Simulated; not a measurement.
# Si: energy landscapes, part 2 of 4

This session takes Si and sets out to break the symmetry and see whether a relaxation comes back.

DFT r2SCAN, scalar-relativistic, plane waves, PAW. The steps go on from the part before.

## (5) Relaxation of the disturbed structure

Contents of input.yaml:

```yaml
crystal:
  lattice:
    - [-3.1664424612, 3.4049275339, 1.6327193692]
    - [3.2442110092, -3.3926203426, 1.7460518636]
    - [3.6195168532, 3.8456947345, -1.6114120703]
  atoms:
    - { symbol: Si, position: [0.1760484424, 0.1758568212, 0.3541523847] }
    - { symbol: Si, position: [0.8227311457, 0.8209279197, 0.643459078] }
    - { symbol: Si, position: [0.1781959486, 0.8219214617, 0.0008891947] }
    - { symbol: Si, position: [0.8230244633, 0.1812937974, 0.0014993425] }
basis:
  ecutwfc: 500
kpoints:
  mp_grid: { grid: [8, 8, 8] }
hamiltonian:
  xc: r2scan
scf:
  occupations: { method: gaussian, width: 0.05 }
output:
  forces: true
  stress: true
  eigenvalues: true
relax:
  adjacent_minimum: "off"
  f_tol: 0.01
  max_steps: 80
  cell: { stress_tol: 0.1 }
```

Command:

```
dft run input.yaml --threads 2 --pin off --max-ram 5120MiB --backend cpu --events-out ev --progress --plain --runs-dir out
```

Output:

```text
Warning: RAYON_NUM_THREADS=2 ignored (pool sized by the plan → 2); use --threads N
Engine: dft, x86_64-unknown-linux-gnu
Pseudopotentials: kind: paw
Pseudopotential: Si, paw, valence charge 4, recommended cutoff 500 eV (meta_gga), Si.paw
Functional definition: r2SCAN
  parameter k0 = 0.174
  parameter k1 = 0.065
  parameter a1 = 4.9479
  exchange = r2scan_x(k0 = k0, k1 = k1, a1 = a1)
  correlation = r2scan_c
Crystal: 4 atoms, lattice volume = 83.690 Å³
Basis set: ecut = 500 eV, 2115 PW (Γ), exchange–correlation on 144×160×180 points (64 copies of the dense FFT grid, shifted against one another)
Bands: 12, of which v1, the nominal top of the filled ones, is band 8 counted from 1 (7 counted from 0)
Symmetry: 1 space group operations
Space group: P1 (ITA 1), of the structure as read, at distance tolerance 4.4e-5 Å
k-points: 260 of 512 (time reversal used)
Non-local potential: Si, projectors of the file, l = 0: 2, l = 1: 2, l = 2: 2
PAW form: soft (Blöchl's): semilocal exchange-correlation on the pseudo side does not see the compensation charge
PAW frozen core: Si, regenerated for the run's functional (the file was generated under x = pbe(κ = 0.804, μ = 0.2195149727645171), c = pbe(β = 0.06672455060314922))
PAW one-centre angular grid: Si, 302 points (default); XC on 160 Gauss nodes
Initial density: superposition of atomic densities (neutral atoms: chi_scale 0, normalization atom), corrected by the library's trained network
Initial wavefunctions: pseudopotential atomic-orbital guess
Functional: x = r2scan, c = r2scan; τ floored in thin density (d = 2e-4 eV/Å³)
SCF iter   1: F=—  HF=-2554.276105 eV  |F-HF|=—  |Δ(HF+E_count)|=         —  Δρ=6.12e-3  dr2=3.97e-2  dr2_τ=2.96e-2  ethr=1.77e-3  ⟨swp⟩=6.4  Hψ=24049  notcnv=0
preconditioner: auto → Kerker (q_TF=auto, 2.071 Å⁻¹)  [metal: Δε(μ)=0.014 eV  Ē_g=8.089 eV  σ=0.050 eV  W_gap=0.16  n_scr=14 (ndim 8)  ℏωp=16.2 eV  f_vac=0.000  D(μ)=0.79/eV (n_scr^D=2)]
SCF iter   2: F=—  HF=-2554.303779 eV  |F-HF|=—  |Δ(HF+E_count)|=   2.77e-2  Δρ=3.98e-3  dr2=1.57e-2  dr2_τ=4.55e-5  ethr=2.48e-4  ⟨swp⟩=3.0  Hψ=8300  notcnv=0  defer=4
SCF iter   3: F=—  HF=-2554.302287 eV  |F-HF|=—  |Δ(HF+E_count)|=   1.49e-3  Δρ=5.53e-4  dr2=3.37e-4  dr2_τ=4.07e-6  ethr=9.80e-5  ⟨swp⟩=2.9  Hψ=5668  notcnv=0  defer=4
SCF iter   4: F=—  HF=-2554.302390 eV  |F-HF|=—  |Δ(HF+E_count)|=   1.03e-4  Δρ=2.06e-4  dr2=6.86e-5  dr2_τ=3.56e-7  ethr=2.11e-6  ⟨swp⟩=2.6  Hψ=5193  notcnv=0  defer=4
SCF iter   5: F=—  HF=-2554.302402 eV  |F-HF|=—  |Δ(HF+E_count)|=   1.23e-5  Δρ=4.32e-5  dr2=3.63e-6  dr2_τ=1.70e-8  ethr=4.29e-7  ⟨swp⟩=2.0  Hψ=5184  notcnv=0  defer=4
SCF iter   6: F=—  HF=-2554.302403 eV  |F-HF|=—  |Δ(HF+E_count)|=   6.35e-7  Δρ=8.85e-6  dr2=1.76e-7  dr2_τ=8.45e-10  ethr=2.27e-8  ⟨swp⟩=2.2  Hψ=5226  notcnv=0  defer=4
SCF iter   7: F=-2554.302403 eV  HF=-2554.302403 eV  |F-HF|=1.12e-9  |Δ(HF+E_count)|=   1.56e-8  Δρ=2.87e-6  dr2=2.10e-8  dr2_τ=6.26e-11  ethr=6.25e-10  ⟨swp⟩=4.6  Hψ=12479  notcnv=0
SCF 1 converged in 7 iterations: F = -2554.302403 eV  dr2 = 2.10e-8
relax step   1: F+E_penalty+E_count = -2554.30240292 eV  Δ(F+E_penalty+E_count) = +0.000e0 eV  max|allowed force component| = 2.206e0 eV/Å  Δτ_max = 0.0000 Å  P = +4.823 GPa  Ω = 83.690 Å³  (7 SCF iters, dr2 threshold 1.00e-7 eV, accepted)
Crystal: 4 atoms, lattice volume = 84.343 Å³
Basis set: ecut = 500 eV, 2131 PW (Γ), exchange–correlation on 144×160×180 points (64 copies of the dense FFT grid, shifted against one another)
Initial density: handed on by an earlier stage of this run
Initial wavefunctions: those handed on with the density
iter 1 solved again at ethr=3.21e-4 eV; its pass at ethr=3.10e-3 eV (dr2=5.14e-2 eV) is discarded
SCF iter   1: F=—  HF=-2555.246891 eV  |F-HF|=—  |Δ(HF+E_count)|=         —  Δρ=6.29e-3  dr2=5.37e-2  dr2_τ=3.88e-3  ethr=3.21e-4  ⟨swp⟩=1.0  Hψ=27609  notcnv=0
preconditioner: auto → Kerker (q_TF=auto, 2.068 Å⁻¹)  [metal: Δε(μ)=0.024 eV  Ē_g=8.144 eV  σ=0.050 eV  W_gap=0.27  n_scr=16 (ndim 8)  ℏωp=16.2 eV  f_vac=0.000  D(μ)=0.49/eV (n_scr^D=0)]
SCF iter   2: F=—  HF=-2555.245933 eV  |F-HF|=—  |Δ(HF+E_count)|=   9.57e-4  Δρ=3.76e-3  dr2=1.91e-2  dr2_τ=1.71e-5  ethr=3.21e-4  ⟨swp⟩=2.4  Hψ=4643  notcnv=0
preconditioner: auto → none  [insulator: Δε(μ)=0.059 eV  Ē_g=8.148 eV  σ=0.050 eV  W_gap=0.51  n_scr=16 (ndim 8)  ℏωp=16.2 eV  f_vac=0.000  D(μ)=0.45/eV (n_scr^D=0)  ε∞_Penn≈4.9]
SCF iter   3: F=—  HF=-2555.241328 eV  |F-HF|=—  |Δ(HF+E_count)|=   4.61e-3  Δρ=4.80e-4  dr2=2.68e-4  dr2_τ=2.68e-6  ethr=1.19e-4  ⟨swp⟩=2.2  Hψ=5800  notcnv=0
SCF iter   4: F=—  HF=-2555.241426 eV  |F-HF|=—  |Δ(HF+E_count)|=   9.80e-5  Δρ=2.18e-4  dr2=1.49e-4  dr2_τ=7.21e-7  ethr=1.68e-6  ⟨swp⟩=2.0  Hψ=5200  notcnv=0
SCF iter   5: F=—  HF=-2555.241395 eV  |F-HF|=—  |Δ(HF+E_count)|=   3.09e-5  Δρ=7.00e-5  dr2=1.02e-5  dr2_τ=8.70e-8  ethr=9.31e-7  ⟨swp⟩=2.1  Hψ=4534  notcnv=0
SCF iter   6: F=—  HF=-2555.241394 eV  |F-HF|=—  |Δ(HF+E_count)|=   1.18e-6  Δρ=2.08e-5  dr2=4.04e-7  dr2_τ=3.60e-9  ethr=6.35e-8  ⟨swp⟩=2.4  Hψ=4868  notcnv=0
SCF iter   7: F=-2555.241394 eV  HF=-2555.241394 eV  |F-HF|=2.08e-8  |Δ(HF+E_count)|=   3.04e-7  Δρ=6.13e-6  dr2=6.34e-8  dr2_τ=4.55e-10  ethr=2.50e-9  ⟨swp⟩=5.7  Hψ=15783  notcnv=0
SCF 2 converged in 7 iterations: F = -2555.241394 eV  dr2 = 6.34e-8
relax step   2: F+E_penalty+E_count = -2555.24139409 eV  Δ(F+E_penalty+E_count) = -9.390e-1 eV  max|allowed force component| = 8.172e-1 eV/Å  Δτ_max = 0.0295 Å  P = +1.699 GPa  Ω = 84.343 Å³  energy of the carried Pulay correction = -2.851e-5 eV  (7 SCF iters, dr2 threshold 4.00e-7 eV, accepted)
Crystal: 4 atoms, lattice volume = 83.621 Å³
Basis set: ecut = 500 eV, 2107 PW (Γ), exchange–correlation on 144×160×180 points (64 copies of the dense FFT grid, shifted against one another)
iter 1 solved again at ethr=2.40e-4 eV; its pass at ethr=3.10e-3 eV (dr2=3.84e-2 eV) is discarded
SCF iter   1: F=—  HF=-2555.693587 eV  |F-HF|=—  |Δ(HF+E_count)|=         —  Δρ=5.93e-3  dr2=4.12e-2  dr2_τ=2.22e-3  ethr=2.40e-4  ⟨swp⟩=1.0  Hψ=27546  notcnv=0
preconditioner: auto → none  [insulator: Δε(μ)=0.129 eV  Ē_g=8.274 eV  σ=0.050 eV  W_gap=0.58  n_scr=16 (ndim 8)  ℏωp=16.2 eV  f_vac=0.000  D(μ)=0.12/eV (n_scr^D=0)  ε∞_Penn≈4.9]
SCF iter   2: F=—  HF=-2555.691580 eV  |F-HF|=—  |Δ(HF+E_count)|=   2.01e-3  Δρ=2.29e-3  dr2=3.57e-3  dr2_τ=1.92e-5  ethr=2.40e-4  ⟨swp⟩=2.5  Hψ=5905  notcnv=0
SCF iter   3: F=—  HF=-2555.692166 eV  |F-HF|=—  |Δ(HF+E_count)|=   5.87e-4  Δρ=8.28e-4  dr2=3.98e-4  dr2_τ=3.97e-6  ethr=2.23e-5  ⟨swp⟩=2.0  Hψ=5198  notcnv=0
SCF iter   4: F=—  HF=-2555.692399 eV  |F-HF|=—  |Δ(HF+E_count)|=   2.32e-4  Δρ=1.75e-4  dr2=2.44e-5  dr2_τ=1.76e-7  ethr=2.49e-6  ⟨swp⟩=2.9  Hψ=5561  notcnv=0
SCF iter   5: F=—  HF=-2555.692413 eV  |F-HF|=—  |Δ(HF+E_count)|=   1.45e-5  Δρ=6.43e-5  dr2=9.25e-6  dr2_τ=6.76e-8  ethr=1.52e-7  ⟨swp⟩=2.0  Hψ=4832  notcnv=0
SCF iter   6: F=-2555.692412 eV  HF=-2555.692412 eV  |F-HF|=3.70e-8  |Δ(HF+E_count)|=   1.72e-6  Δρ=1.27e-5  dr2=1.13e-7  dr2_τ=7.27e-10  ethr=2.50e-9  ⟨swp⟩=5.0  Hψ=18707  notcnv=0
SCF 3 converged in 6 iterations: F = -2555.692412 eV  dr2 = 1.13e-7
relax step   3: F+E_penalty+E_count = -2555.69241167 eV  Δ(F+E_penalty+E_count) = -4.510e-1 eV  max|allowed force component| = 1.729e-1 eV/Å  Δτ_max = 0.0109 Å  P = +1.815 GPa  Ω = 83.621 Å³  energy of the carried Pulay correction = +2.998e-6 eV  (6 SCF iters, dr2 threshold 4.00e-7 eV, accepted)
Crystal: 4 atoms, lattice volume = 84.698 Å³
Basis set: ecut = 500 eV, 2123 PW (Γ), exchange–correlation on 144×160×180 points (64 copies of the dense FFT grid, shifted against one another)
iter 1 solved again at ethr=7.32e-5 eV; its pass at ethr=3.10e-3 eV (dr2=1.17e-2 eV) is discarded
SCF iter   1: F=—  HF=-2555.789137 eV  |F-HF|=—  |Δ(HF+E_count)|=         —  Δρ=3.81e-3  dr2=1.20e-2  dr2_τ=4.68e-4  ethr=7.32e-5  ⟨swp⟩=1.0  Hψ=26906  notcnv=0
preconditioner: auto → none  [insulator: Δε(μ)=0.370 eV  Ē_g=8.249 eV  σ=0.050 eV  W_gap=1.00  n_scr=16 (ndim 8)  ℏωp=16.1 eV  f_vac=0.000  D(μ)=0.00/eV (n_scr^D=0)  ε∞_Penn≈4.8]
SCF iter   2: F=—  HF=-2555.793813 eV  |F-HF|=—  |Δ(HF+E_count)|=   4.68e-3  Δρ=1.81e-3  dr2=1.96e-3  dr2_τ=5.05e-6  ethr=7.32e-5  ⟨swp⟩=2.7  Hψ=6046  notcnv=0
SCF iter   3: F=—  HF=-2555.794630 eV  |F-HF|=—  |Δ(HF+E_count)|=   8.16e-4  Δρ=4.16e-4  dr2=1.21e-4  dr2_τ=1.12e-6  ethr=1.22e-5  ⟨swp⟩=2.2  Hψ=5232  notcnv=0
SCF iter   4: F=—  HF=-2555.794681 eV  |F-HF|=—  |Δ(HF+E_count)|=   5.09e-5  Δρ=1.05e-4  dr2=8.41e-6  dr2_τ=4.12e-8  ethr=7.58e-7  ⟨swp⟩=2.4  Hψ=4929  notcnv=0
SCF iter   5: F=—  HF=-2555.794684 eV  |F-HF|=—  |Δ(HF+E_count)|=   3.55e-6  Δρ=2.12e-5  dr2=1.10e-6  dr2_τ=8.63e-9  ethr=5.25e-8  ⟨swp⟩=2.1  Hψ=4904  notcnv=0
SCF iter   6: F=-2555.794684 eV  HF=-2555.794684 eV  |F-HF|=3.18e-8  |Δ(HF+E_count)|=   2.43e-7  Δρ=5.62e-6  dr2=5.71e-8  dr2_τ=5.78e-10  ethr=2.50e-9  ⟨swp⟩=7.0  Hψ=18006  notcnv=0
SCF 4 converged in 6 iterations: F = -2555.794684 eV  dr2 = 5.71e-8
relax step   4: F+E_penalty+E_count = -2555.79468386 eV  Δ(F+E_penalty+E_count) = -1.023e-1 eV  max|allowed force component| = 1.609e-2 eV/Å  Δτ_max = 0.0277 Å  P = +0.446 GPa  Ω = 84.698 Å³  energy of the carried Pulay correction = -4.392e-5 eV  (6 SCF iters, dr2 threshold 4.00e-7 eV, accepted)
Crystal: 4 atoms, lattice volume = 85.151 Å³
Basis set: ecut = 500 eV, 2111 PW (Γ), exchange–correlation on 144×160×180 points (64 copies of the dense FFT grid, shifted against one another)
iter 1 solved again at ethr=2.68e-6 eV; its pass at ethr=3.10e-3 eV (dr2=4.28e-4 eV) is discarded
SCF iter   1: F=—  HF=-2555.796311 eV  |F-HF|=—  |Δ(HF+E_count)|=         —  Δρ=8.15e-4  dr2=4.74e-4  dr2_τ=2.68e-5  ethr=2.68e-6  ⟨swp⟩=2.1  Hψ=25107  notcnv=0
preconditioner: auto → none  [insulator: Δε(μ)=0.433 eV  Ē_g=8.232 eV  σ=0.050 eV  W_gap=1.00  n_scr=16 (ndim 8)  ℏωp=16.1 eV  f_vac=0.000  D(μ)=0.00/eV (n_scr^D=0)  ε∞_Penn≈4.8]
SCF iter   2: F=—  HF=-2555.796679 eV  |F-HF|=—  |Δ(HF+E_count)|=   3.69e-4  Δρ=4.11e-4  dr2=1.04e-4  dr2_τ=2.37e-7  ethr=2.68e-6  ⟨swp⟩=2.3  Hψ=5220  notcnv=0
SCF iter   3: F=—  HF=-2555.796722 eV  |F-HF|=—  |Δ(HF+E_count)|=   4.25e-5  Δρ=5.05e-5  dr2=2.36e-6  dr2_τ=2.03e-8  ethr=6.49e-7  ⟨swp⟩=2.7  Hψ=5347  notcnv=0
SCF iter   4: F=—  HF=-2555.796723 eV  |F-HF|=—  |Δ(HF+E_count)|=   7.61e-7  Δρ=1.83e-5  dr2=7.39e-7  dr2_τ=5.42e-9  ethr=2.50e-9  ⟨swp⟩=7.0  Hψ=19100  notcnv=0
SCF iter   5: F=-2555.796722 eV  HF=-2555.796722 eV  |F-HF|=3.10e-8  |Δ(HF+E_count)|=   1.46e-7  Δρ=5.97e-6  dr2=6.14e-8  dr2_τ=5.02e-10  ethr=2.50e-9  ⟨swp⟩=6.2  Hψ=14893  notcnv=0
SCF 5 converged in 5 iterations: F = -2555.796722 eV  dr2 = 6.14e-8
relax step   5: F+E_penalty+E_count = -2555.79672243 eV  Δ(F+E_penalty+E_count) = -2.039e-3 eV  max|allowed force component| = 1.041e-2 eV/Å  Δτ_max = 0.0053 Å  P = -0.042 GPa  Ω = 85.151 Å³  energy of the carried Pulay correction = -6.343e-5 eV  (5 SCF iters, dr2 threshold 4.00e-7 eV, accepted)
Crystal: 4 atoms, lattice volume = 85.114 Å³
iter 1 solved again at ethr=4.93e-8 eV; its pass at ethr=3.10e-3 eV (dr2=7.88e-6 eV) is discarded
SCF iter   1: F=—  HF=-2555.796789 eV  |F-HF|=—  |Δ(HF+E_count)|=         —  Δρ=1.15e-4  dr2=8.85e-6  dr2_τ=4.24e-7  ethr=4.93e-8  ⟨swp⟩=2.3  Hψ=24663  notcnv=0
preconditioner: auto → none  [insulator: Δε(μ)=0.443 eV  Ē_g=8.236 eV  σ=0.050 eV  W_gap=1.00  n_scr=16 (ndim 8)  ℏωp=16.1 eV  f_vac=0.000  D(μ)=0.00/eV (n_scr^D=0)  ε∞_Penn≈4.8]
SCF iter   2: F=—  HF=-2555.796794 eV  |F-HF|=—  |Δ(HF+E_count)|=   5.05e-6  Δρ=5.87e-5  dr2=1.87e-6  dr2_τ=4.35e-9  ethr=4.93e-8  ⟨swp⟩=2.2  Hψ=5224  notcnv=0
SCF iter   3: F=—  HF=-2555.796795 eV  |F-HF|=—  |Δ(HF+E_count)|=   1.05e-6  Δρ=1.12e-5  dr2=1.39e-7  dr2_τ=1.35e-9  ethr=1.17e-8  ⟨swp⟩=2.3  Hψ=5208  notcnv=0
SCF iter   4: F=-2555.796795 eV  HF=-2555.796795 eV  |F-HF|=5.83e-9  |Δ(HF+E_count)|=   8.36e-9  Δρ=2.79e-6  dr2=1.23e-8  dr2_τ=1.00e-10  ethr=4.28e-10  ⟨swp⟩=5.4  Hψ=12736  notcnv=0
SCF 6 converged in 4 iterations: F = -2555.796795 eV  dr2 = 1.23e-8
relax step   6: F+E_penalty+E_count = -2555.79679543 eV  Δ(F+E_penalty+E_count) = -7.300e-5 eV  max|allowed force component| = 8.174e-4 eV/Å  Δτ_max = 0.0006 Å  P = -0.002 GPa  Ω = 85.114 Å³  energy of the carried Pulay correction = -6.184e-5 eV  (4 SCF iters, dr2 threshold 6.85e-8 eV, accepted)
Basis set: ecut = 500 eV, 2111 PW (Γ), exchange–correlation on 160×160×160 points (64 copies of the dense FFT grid, shifted against one another)
Initial wavefunctions: pseudopotential atomic-orbital guess (no wavefunctions were taken with the density)
iter 1 solved again at ethr=1.02e-7 eV; its pass at ethr=3.10e-3 eV (dr2=1.63e-5 eV) is discarded
SCF iter   1: F=—  HF=-2555.797083 eV  |F-HF|=—  |Δ(HF+E_count)|=         —  Δρ=8.77e-5  dr2=4.89e-7  dr2_τ=1.17e-6  ethr=1.02e-7  ⟨swp⟩=3.0  Hψ=32432  notcnv=0
preconditioner: auto → none  [insulator: Δε(μ)=0.444 eV  Ē_g=8.236 eV  σ=0.050 eV  W_gap=1.00  n_scr=16 (ndim 8)  ℏωp=16.1 eV  f_vac=0.000  D(μ)=0.00/eV (n_scr^D=0)  ε∞_Penn≈4.8]
SCF iter   2: F=—  HF=-2555.797093 eV  |F-HF|=—  |Δ(HF+E_count)|=   1.02e-5  Δρ=4.51e-5  dr2=1.29e-7  dr2_τ=4.73e-8  ethr=3.05e-9  ⟨swp⟩=2.0  Hψ=5200  notcnv=0
SCF iter   3: F=—  HF=-2555.797097 eV  |F-HF|=—  |Δ(HF+E_count)|=   3.24e-6  Δρ=3.42e-6  dr2=2.44e-8  dr2_τ=2.70e-10  ethr=8.05e-10  ⟨swp⟩=2.0  Hψ=5200  notcnv=0
SCF iter   4: F=—  HF=-2555.797097 eV  |F-HF|=—  |Δ(HF+E_count)|=  1.88e-10  Δρ=8.27e-7  dr2=2.43e-10  dr2_τ=1.84e-11  ethr=1.52e-10  ⟨swp⟩=2.2  Hψ=4615  notcnv=0
SCF iter   5: F=-2555.797097 eV  HF=-2555.797097 eV  |F-HF|=1.02e-10  |Δ(HF+E_count)|=   1.20e-9  Δρ=3.50e-7  dr2=3.87e-11  dr2_τ=1.22e-12  ethr=1.00e-12  ⟨swp⟩=5.6  Hψ=13707  notcnv=0
SCF 7 converged in 5 iterations: F = -2555.797097 eV  dr2 = 3.87e-11
relax step   7: F+E_penalty+E_count = -2555.79709668 eV  Δ(F+E_penalty+E_count) = -3.012e-4 eV  max|allowed force component| = 6.697e-4 eV/Å  Δτ_max = 0.0000 Å  P = +0.012 GPa  Ω = 85.114 Å³  stress off target by 3.39e-2 GPa  SCF on the basis re-selected at this cell (its energy is not comparable with the rows above)  (5 SCF iters)
basis re-selected at this cell: Δ(F+E_penalty+E_count) = -3.012e-4 eV, ΔP = +0.014 GPa vs the last step (what re-selecting the basis moved, of the pressure what is left beyond the Pulay correction that the steps carried, after the strain that the cell walked since its last selection, with what the two solves' SCF thresholds leave and, on support functions, any second-order correction that the steps lacked; it is no measure of the basis error at this ecutwfc). The dense FFT grid was sized anew with the basis: this SCF ran on 40×40×40 points, the steps before it on 36×40×45, so part of this shift can come from that change (see relax.cell in the input reference). This SCF's stress stands 3.39e-2 GPa from its target on what of the cell is left free (relax.cell.stress_tol is 1.00e-1 GPa) and its largest allowed force component is 6.70e-4 eV/Å (relax.f_tol is 1.00e-2 eV/Å): within both
SCF converged after 5 iterations
Free energy (F): -2555.797097 eV
Harris-Foulkes:  -2555.797097 eV  (|F-HF|=1.02e-10)
Internal energy: -2555.797097 eV  (E = F + TS)
E sigma→0 (E₀):  -2555.797097 eV
Fermi energy:    5.976032 eV
--- Per-component energies (eV) ---
  E_band       = 4.806865
  E_kinetic    = 161.226749
  E_local      = -135.665542  (includes V_loc(G=0)·N_el)
  E_nonlocal   = 99.985727
  E_hartree    = 39.933644
  E_xc         = -205.665499
  E_vxc        = -198.612189  (∫ρ·V_xc dr)
  E_paw        = -2077.921489  (= ΣΔE_a)
  E_vpaw       = -9.865002  (= ΣTr[D̂ρ^β])
  E_aug_tail   = 0.000017  (compensation charges beyond the density's cutoff)
  E_vtau       = 7.869817  (kinetic-family band-sum trace: ∫τ·v_τ [+ j·A + Jᵃ·Aᵃ] dr)
  E_ewald      = -437.384972
  E_core_change = -0.305732  (= ΣΔE_core)
  E_smearing   = -0.000000  (= −TS)
  E_closure    = -0.000000  (closes the sum)
  Σ components = -2555.797097   (vs F -2555.797097, Δ=0.00e0)
--- Forces (eV/Å), atoms counted from 1 ---
  atom   1  Si    -0.00046767    -0.00038263     0.00020931
  atom   2  Si     0.00048459     0.00040000     0.00010614
  atom   3  Si     0.00065276    -0.00037135    -0.00020978
  atom   4  Si    -0.00066965     0.00035400    -0.00010567
  max |Σ_I F_I| component: 2.80e-8 eV/Å
--- Stress (GPa, compression-positive) ---
        0.000862       0.003490      -0.002747
        0.003490       0.002731       0.000336
       -0.002747       0.000336       0.033644
  P = ⅓ Tr σ = 0.0124 GPa (0.124 kbar)
--- Band table (eV; the first three rows and the last of 260) ---
  k-point 0: bands = ["-6.8805", "-2.4200", "-0.0576", "-0.0564", "1.8060", "4.1684", "4.1685", "5.1534", "7.3142", "7.6082", "7.6086", "8.2752"]
  k-point 1: bands = ["-6.7901", "-2.7917", "-0.0330", "0.0149", "2.2574", "4.0685", "4.1474", "4.6452", "7.1702", "7.5975", "8.1723", "8.1767"]
  k-point 2: bands = ["-6.5254", "-3.5811", "0.0496", "0.2170", "3.1318", "3.7820", "3.8655", "4.0980", "6.7854", "7.9693", "8.0719", "8.3463"]
  k-point 259: bands = ["-4.5609", "-4.5608", "-3.8295", "0.5181", "2.6458", "5.5131", "5.7530", "5.7546", "6.3383", "9.4957", "9.5567", "10.0215"]
--- Relaxed structure (6 steps of the walk, 6 accepted, 1 SCFs on fresh bases) ---
  F+E_penalty+E_count = -2555.79709668 eV   max|allowed force component| = 6.697e-4 eV/Å   (the final SCF, on the basis selected at the relaxed cell)
  cell:  # Å, volume = 85.1141 Å³
    - [-3.3272245676771575, 3.3272220098922913, 1.9221888577355206]
    - [3.3272975392070943, -3.3272389997656497, 1.922391404281409]
    - [3.326854733663555, 3.3268853250787793, -1.9221998425818292]
  atoms:
    - { symbol: Si, position: [0.17876380580329992, 0.17876123992286463, 0.3575529406154722] }
    - { symbol: Si, position: [0.8212031291686175, 0.8212057000369312, 0.6424467495242001] }
    - { symbol: Si, position: [0.17879333646260853, 0.8212290002577929, -3.807648823773299e-6] }
    - { symbol: Si, position: [0.8212397285654741, 0.1788040597824112, 4.117409151199868e-6] }
```

It took 93 s on 2 threads of Intel Xeon 6975P-C (Granite Rapids), shared host; peak memory 0.89 GiB.

Relaxation path:

```
step  E - E(step 1) (eV/cell)  largest force component (eV/Å)  pressure (GPa)  volume (Å³)
   1                   0.0000                          2.2055            4.82        83.69
   2                  -0.9390                          0.8172            1.70        84.34
   3                  -1.3900                          0.1729            1.81        83.62
   4                  -1.4923                          0.0161            0.45        84.70
   5                  -1.4943                          0.0104           -0.04        85.15
   6                  -1.4944                          0.0008            0.00        85.11
   7                  -1.4947                          0.0007            0.01        85.11
```

Step 1 is the start. Step 7 repeats the geometry before it on a plane-wave basis chosen anew for that cell, so its energy need not be comparable with the rows above.

|  | before | after | change |
| --- | --- | --- | --- |
| a (Å) | 4.928 | 5.083 | +3.1 % |
| b (Å) | 5.008 | 5.083 | +1.5 % |
| c (Å) | 5.521 | 5.082 | -8.0 % |
| α (°) | 98.56 | 98.22 | -0.3 % |
| β (°) | 92.10 | 98.22 | +6.6 % |
| γ (°) | 140.24 | 135.56 | -3.3 % |
| volume (Å³/atom) | 20.92 | 21.28 | +1.7 % |
| shortest distance (Å) | 2.131 | 2.343 | +10.0 % |
| space group (0.01 Å) | P1 | I4/mmm | changed |

(Part 2 of 4 ends here.)
